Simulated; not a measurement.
Runs of the program on Mg3Te. It takes space group I4/mmm (No. 139, tetragonal). Conventional cell: a = 4.279 Å, b = 4.279 Å, c = 10.565 Å, α = 90.00°, β = 90.00°, γ = 90.00°. Around Te (site symmetry 4/mmm) lie 12 Mg at 3.03 to 3.40 Å. Around Mg (site symmetry -4m2) lie 8 Mg at 3.03 to 3.40 Å and 4 Te at 3.40 Å. Mg (site symmetry 4/mmm) is surrounded by 4 Te at 3.03 Å and 8 Mg at 3.40 Å. The cell comes from a database or a generator and needn't be the stable form of this composition.

| task | level | potentials or basis | cutoff (eV) | basis error allowed | pressure (GPa) | V0 of scaled cells (Å³/atom) | B0 (GPa) |
| --- | --- | --- | --- | --- | --- | --- | --- |
| equation of state | r2SCAN | all-electron LAPW, scalar-relativistic | - | 0.002 eV/atom | - | 23.69 | 41 |
| equation of state | PBEsol | all-electron LAPW, scalar-relativistic | - | 0.001 eV/atom | - | 23.51 | (b) |
| band structure | PBEsol | all-electron LAPW, non-relativistic | 144 | 0.002 eV/atom | -1.0 | - | - |
| band structure | PBE | all-electron LAPW, scalar-relativistic | 145 | 0.002 eV/atom | (a) | - | - |
| band structure | r2SCAN | all-electron LAPW, scalar-relativistic | 145 | 0.002 eV/atom | -0.8 | - | - |

Alike in all rows: no spin polarisation; cell as given; k mesh 9 × 9 × 9; smearing fermi-dirac 0.05 eV.

Question: Estimate the missing entries.

Answer: (a) 0.1; (b) 40.

Caveats: the cell was scaled at fixed shape and fractional positions, which overstates the stiffness of a crystal with free parameters, most of all of layers and chains (some runs); relativity is left out, which matters for the heavier elements (some runs).

Not every run made on this cell is shown here.

Wall times with 4 atoms in the input: PBE band structure, 15 s; r2SCAN band structure, 17 s; PBEsol band structure, 21 s; PBEsol equation of state, 74 s; r2SCAN equation of state, 2.1 min. They ran on 2 threads of various Arm Neoverse and Intel Xeon processors. Each time covers all that its run computed. The hosts were shared, and the program was a development build.
